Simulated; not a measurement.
# Acetylacetone (enol form) (C5H8O2): single points with varied inputs

How do the results and run time of acetylacetone (enol form) (C5H8O2) respond when the settings are drawn wide?

The runs use an electronic-structure code, Gaussian basis; the settings change from run to run.

**What is known from experiment.**

Photoelectron spectroscopy with 19.23 eV free-electron-laser light places the two strongest bands of the unexcited enol at 9.0 and 9.6 eV [1]. They belong to the $\pi$ orbital and the oxygen lone pair respectively, and as band maxima they are to be compared with vertical ionisation energies.

Pumping at 261 nm adds three transient peaks to the photoelectron spectrum: the earliest at 4.64 eV, the next at 6.04 eV and the latest at 7.14 eV on the binding-energy scale [1]. With the help of calculations they are assigned to ionisation from $S_2(\pi\pi^*)$, $S_1(n\pi^*)$ and $T_1(\pi\pi^*)$; planar triplets overlap the middle peak. Each refers to an excited molecule in motion, so none is an ionisation energy of the ground state.

UV absorption gives a broad, intense band centred at 263 nm, attributed to $S_2(\pi\pi^*)$ of the enol and quoted from earlier work [2]. The vapour is about 96% enol near room temperature [2].

Electron-impact spectroscopy, also quoted from earlier work, finds a weak spin-forbidden band at 347 nm [2].

Velocity-map ion imaging of jet-cooled molecules photolysed at 280 nm yields an upper limit, $D_0 \le 3.49$ eV, for loss of CH$_3$ to leave C(O)CH=C(OH)CH$_3$ [2]. The limit comes from the fragment speeds and includes zero-point energy; a purely electronic dissociation energy lies higher than $D_0$ and may exceed the limit.

Sources

[1] "Acetylacetone photodynamics at a seeded free-electron laser" (2018, doi:10.1038/s41467-017-02478-0)
[2] "Acetylacetone Photolysis at 280 nm Studied by Velocity-Map Ion Imaging" (2023, doi:10.1021/acs.jpca.3c01653)

The runs below aren't set against these values.

**1. The molecule**

The geometry comes from an earlier relaxation with PBE0-D4 in a triple-zeta def2 set; it is a stationary point, not always the lowest conformer.

SMILES `CC(=O)/C=C(/C)O`, 15 atoms, charge 0, spin multiplicity 1.

Atoms are counted from 1 here; the program's logs count them from 0.

Bond lengths: C1–C2 1.505 Å, C1–H8 1.088 Å, C1–H9 1.092 Å, C1–H10 1.092 Å, C2–O3 1.216 Å, C2–C4 1.467 Å, C4–C5 1.342 Å, C4–H11 1.083 Å, C5–C6 1.490 Å, C5–O7 1.351 Å, C6–H12 1.096 Å, C6–H13 1.088 Å, C6–H14 1.096 Å, O7–H15 0.961 Å. Angles: C2–C1–H8 108.6°, C2–C1–H9 110.7°, C2–C1–H10 110.7°, H8–C1–H9 110.2°, H8–C1–H10 110.2°, H9–C1–H10 106.4°, C1–C2–O3 120.6°, C1–C2–C4 120.5°, O3–C2–C4 118.9°, C2–C4–C5 129.5°, C2–C4–H11 113.6°, C5–C4–H11 116.9°, C4–C5–C6 123.0°, C4–C5–O7 121.9°, C6–C5–O7 115.1°, C5–C6–H12 110.4°, C5–C6–H13 111.4°, C5–C6–H14 110.4° and more.

**2. wPBEh/pcseg-2**

Options: the search for lower states set to full.

in.yaml reads:

```yaml
crystal:
  periodic: [false, false, false]
  atoms:
    - {symbol: C, position_ang: [-1.516469, -1.703165, -0.223020]}
    - {symbol: C, position_ang: [-0.024545, -1.754139, -0.034626]}
    - {symbol: O, position_ang: [0.556601, -2.821099, 0.018959]}
    - {symbol: C, position_ang: [0.752919, -0.516171, 0.087479]}
    - {symbol: C, position_ang: [0.336169, 0.759455, 0.059697]}
    - {symbol: C, position_ang: [1.262072, 1.918178, 0.198880]}
    - {symbol: O, position_ang: [-0.966691, 1.082021, -0.098251]}
    - {symbol: H, position_ang: [-1.893037, -2.722136, -0.291225]}
    - {symbol: H, position_ang: [-1.993020, -1.179993, 0.608909]}
    - {symbol: H, position_ang: [-1.773029, -1.144986, -1.126068]}
    - {symbol: H, position_ang: [1.814794, -0.682165, 0.218326]}
    - {symbol: H, position_ang: [0.985662, 2.526204, 1.067275]}
    - {symbol: H, position_ang: [2.291663, 1.589758, 0.323088]}
    - {symbol: H, position_ang: [1.207981, 2.559231, -0.687884]}
    - {symbol: H, position_ang: [-1.062971, 2.038207, -0.092039]}
basis:
  gaussian: {orbitals: pcseg-2}
hamiltonian: {xc: {name: wPBEh}}
scf: {lower_state_search: full}
```

Launch:

```
> dft run in.yaml --threads 4 --pin off --events-out ev --progress --plain --max-ram 11315MiB
```

Log:

```text
Functional definition: wPBEh
  name "wPBEh"
  cite "Heyd, Scuseria & Ernzerhof, J. Chem. Phys. 118, 8207 (2003) doi:10.1063/1.1564060"
  cite "Krukau, Vydrov, Izmaylov & Scuseria, J. Chem. Phys. 125, 224106 (2006) doi:10.1063/1.2404663"
  cite "Heyd & Scuseria, J. Chem. Phys. 120, 7274 (2004) doi:10.1063/1.1668634"
  cite "Ernzerhof & Perdew, J. Chem. Phys. 109, 3313 (1998) doi:10.1063/1.476928"
  cite "Perdew, Burke & Ernzerhof, Phys. Rev. Lett. 77, 3865 (1996) doi:10.1103/PhysRevLett.77.3865"
  parent pbe
  parameter a = 0.25
  parameter omega = 0.11/bohr
  exchange = wpbe_x - a*pbe_x_sr(omega) + a*exact_x_sr(omega)
  correlation = pbe_c
1524 factors; their error is unknown
122 factors; integrals over basis functions are off by at most 3.7e-7 eV
mean field evaluation 1: about -9389.3109 eV, gradient 8.0e1 eV
mean field evaluation 2: about -9381.7270 eV, gradient 9.7e1 eV
mean field evaluation 4: about -9402.8321 eV, gradient 7.2e0 eV
mean field evaluation 8: about -9402.9402 eV, gradient 2.6e-1 eV
mean field evaluation 16: about -9402.9471 eV, gradient 8.1e-4 eV
mean field -9402.94710103 eV, -345.5519324162 hartree, gradient 2.8e-5 eV, S^2 0.000000; 0 other end points of the search recorded, 0 dependent functions left out
reference -9402.94715586 eV, -345.5519344313 hartree; 27, 27 occupied and 295, 295 virtual orbitals, 1524 factors
Total energy: -9402.94715586 eV, -345.5519344313 hartree
```

Wall time 11 s (4 threads of Intel Xeon at 2.50GHz, shared host); peak memory 0.78 GiB.

**3. HF/aug-cc-pVTZ**

This run has atoms shaken by 0.15 Å, relativity set to scalar.

in.yaml reads:

```yaml
crystal:
  periodic: [false, false, false]
  atoms:
    - {symbol: C, position_ang: [-1.528500, -1.698067, -0.356839]}
    - {symbol: C, position_ang: [-0.085394, -1.612836, -0.287756]}
    - {symbol: O, position_ang: [0.524493, -2.924049, -0.201608]}
    - {symbol: C, position_ang: [0.877089, -0.486794, 0.139112]}
    - {symbol: C, position_ang: [0.425241, 0.944728, -0.013521]}
    - {symbol: C, position_ang: [1.236381, 2.083921, 0.210727]}
    - {symbol: O, position_ang: [-0.781616, 1.412999, -0.059550]}
    - {symbol: H, position_ang: [-1.713885, -2.646862, -0.287434]}
    - {symbol: H, position_ang: [-2.065351, -1.370691, 0.757815]}
    - {symbol: H, position_ang: [-1.636063, -0.962701, -1.101650]}
    - {symbol: H, position_ang: [1.737393, -0.517188, 0.090178]}
    - {symbol: H, position_ang: [1.127364, 2.318828, 1.354602]}
    - {symbol: H, position_ang: [2.246668, 1.399568, 0.381676]}
    - {symbol: H, position_ang: [1.268969, 2.289952, -1.050477]}
    - {symbol: H, position_ang: [-0.930050, 1.931560, 0.154496]}
basis:
  gaussian: {orbitals: aug-cc-pVTZ}
hamiltonian: {xc: {name: HF}, pseudopotentials: {relativity: scalar}}
```

Launched as before.

Log:

```text
Functional definition: HF
  name "HF"
  cite "Fock, Z. Phys. 61, 126 (1930) doi:10.1007/BF01340294"
  parent pbe
  exchange = exact_x
  correlation = 0
2279 factors; their error is unknown
mean field evaluation 1: about -9332.3809 eV, gradient 6.4e1 eV
mean field evaluation 2: about -9337.2079 eV, gradient 4.8e1 eV
mean field evaluation 4: about -9341.2723 eV, gradient 3.7e0 eV
mean field evaluation 8: about -9341.3217 eV, gradient 1.8e-1 eV
mean field -9341.35254476 eV, -343.2883742238 hartree, gradient 6.6e-5 eV, S^2 0.000000; 0 other end points of the search recorded, 0 dependent functions left out
reference -9341.35254476 eV, -343.2883742238 hartree; 27, 27 occupied and 479, 479 virtual orbitals, 2279 factors
Total energy: -9341.35254476 eV, -343.2883742238 hartree
Relativity: scalar
```

Run time: 24 s. Hardware: 4 threads of Intel Xeon at 2.50GHz, shared host; peak memory 1.8 GiB.

**4. r2SCAN/6-31G**

Set apart from the defaults: density fitting with cc-pVTZ-jkfit.

in.yaml reads:

```yaml
crystal:
  periodic: [false, false, false]
  atoms:
    - {symbol: C, position_ang: [-1.516469, -1.703165, -0.223020]}
    - {symbol: C, position_ang: [-0.024545, -1.754139, -0.034626]}
    - {symbol: O, position_ang: [0.556601, -2.821099, 0.018959]}
    - {symbol: C, position_ang: [0.752919, -0.516171, 0.087479]}
    - {symbol: C, position_ang: [0.336169, 0.759455, 0.059697]}
    - {symbol: C, position_ang: [1.262072, 1.918178, 0.198880]}
    - {symbol: O, position_ang: [-0.966691, 1.082021, -0.098251]}
    - {symbol: H, position_ang: [-1.893037, -2.722136, -0.291225]}
    - {symbol: H, position_ang: [-1.993020, -1.179993, 0.608909]}
    - {symbol: H, position_ang: [-1.773029, -1.144986, -1.126068]}
    - {symbol: H, position_ang: [1.814794, -0.682165, 0.218326]}
    - {symbol: H, position_ang: [0.985662, 2.526204, 1.067275]}
    - {symbol: H, position_ang: [2.291663, 1.589758, 0.323088]}
    - {symbol: H, position_ang: [1.207981, 2.559231, -0.687884]}
    - {symbol: H, position_ang: [-1.062971, 2.038207, -0.092039]}
basis:
  gaussian: {orbitals: 6-31G, fitting: {mean_field: cc-pVTZ-jkfit}}
hamiltonian: {xc: {name: r2SCAN}}
output: {forces: true}
```

Launched as before.

Log (excerpt; [...] marks lines left out):

```text
Functional definition: r2SCAN
  name "r2SCAN"
  cite "Furness, Kaplan, Ning, Perdew & Sun, J. Phys. Chem. Lett. 11, 8208 (2020) doi:10.1021/acs.jpclett.0c02405"
  cite "Furness, Kaplan, Ning, Perdew & Sun, J. Phys. Chem. Lett. 11, 9248 (2020) doi:10.1021/acs.jpclett.0c03077"
  parent r2scan
[...]
793 factors; integrals over basis functions are off by at most 2.5e-3 eV
[...]
mean field -9400.88475856 eV, -345.4761427284 hartree, gradient 3.5e-6 eV, S^2 0.000000; 0 other end points of the search recorded, 0 dependent functions left out
[...]
reference -9400.88476589 eV, -345.4761429979 hartree; 27, 27 occupied and 52, 52 virtual orbitals, 793 factors
Total energy: -9400.88476589 eV, -345.4761429979 hartree
Atom 0 at    -1.516469    -1.703165    -0.223020 Å, force    -0.145033     0.107320    -0.015925 eV/Å
[...]
Atom 5 at     1.262072     1.918178     0.198880 Å, force     0.096663     0.166688     0.014846 eV/Å
Atom 6 at    -0.966691     1.082021    -0.098251 Å, force    -1.267185    -0.255006    -0.165047 eV/Å
Atom 7 at    -1.893037    -2.722136    -0.291225 Å, force    -0.049921    -0.131409    -0.008985 eV/Å
Atom 8 at    -1.993020    -1.179993     0.608909 Å, force    -0.102003     0.079951     0.079967 eV/Å
Atom 9 at    -1.773029    -1.144986    -1.126068 Å, force    -0.078765     0.083314    -0.099638 eV/Å
Atom 10 at     1.814794    -0.682165     0.218326 Å, force     0.110569    -0.065278     0.012919 eV/Å
Atom 11 at     0.985662     2.526204     1.067275 Å, force     0.015425     0.121046     0.136008 eV/Å
Atom 12 at     2.291663     1.589758     0.323088 Å, force     0.110561    -0.003123     0.013946 eV/Å
Atom 13 at     1.207981     2.559231    -0.687884 Å, force     0.048230     0.126270    -0.122981 eV/Å
Atom 14 at    -1.062971     2.038207    -0.092039 Å, force    -0.407610     0.814963    -0.035610 eV/Å
Dipole moment:    -0.101499     1.306984     0.012011 e Å
```

Wall time 3.9 s (4 threads of Intel Xeon at 2.50GHz, shared host).

Largest force 3.230 eV/Å, dipole 6.30 D.

**5. MP2/cc-pVTZ**

Options: multiplicity 3, restricted open-shell orbitals.

Edit in.yaml of step 4 so:

```diff
@@ -19,4 +19,5 @@
 basis:
-  gaussian: {orbitals: 6-31G, fitting: {mean_field: cc-pVTZ-jkfit}}
-hamiltonian: {xc: {name: r2SCAN}}
-output: {forces: true}
+  gaussian: {orbitals: cc-pVTZ}
+magnetization: {spin_polarized: false, initial_magnetization: 2}
+hamiltonian: {xc: {name: HF}}
+correlation: {method: mp2}
```

The command is unchanged.

Log (excerpt; [...] marks lines left out):

```text
Functional definition: HF
  name "HF"
  cite "Fock, Z. Phys. 61, 126 (1930) doi:10.1007/BF01340294"
  parent pbe
[...]
1866 factors; integrals over basis functions are off by at most 9.5e-4 eV
[...]
mean field -9353.01998458 eV, -343.7171447288 hartree, gradient 1.9e-6 eV, S^2 2.000000; 7 other end points of the search recorded, 0 dependent functions left out
[...]
7 core orbitals not correlated: weight in the atoms' cores, before any rotation towards them, 1.000 or more for the frozen orbitals, at most 0.000 for the correlated occupied ones
reference -9353.01998458 eV, -343.7171447288 hartree; 21, 19 occupied and 294, 296 virtual orbitals, 1866 factors
second order -33.99101208 eV of doubles, -0.21236827 eV of singles
Total energy: -9387.22336493 eV, -344.9740957725 hartree
```

Run time: 2.1 min. Hardware: 4 threads of Intel Xeon at 2.50GHz, shared host; peak memory 1.2 GiB.

(Continued in part 2 of 2.)
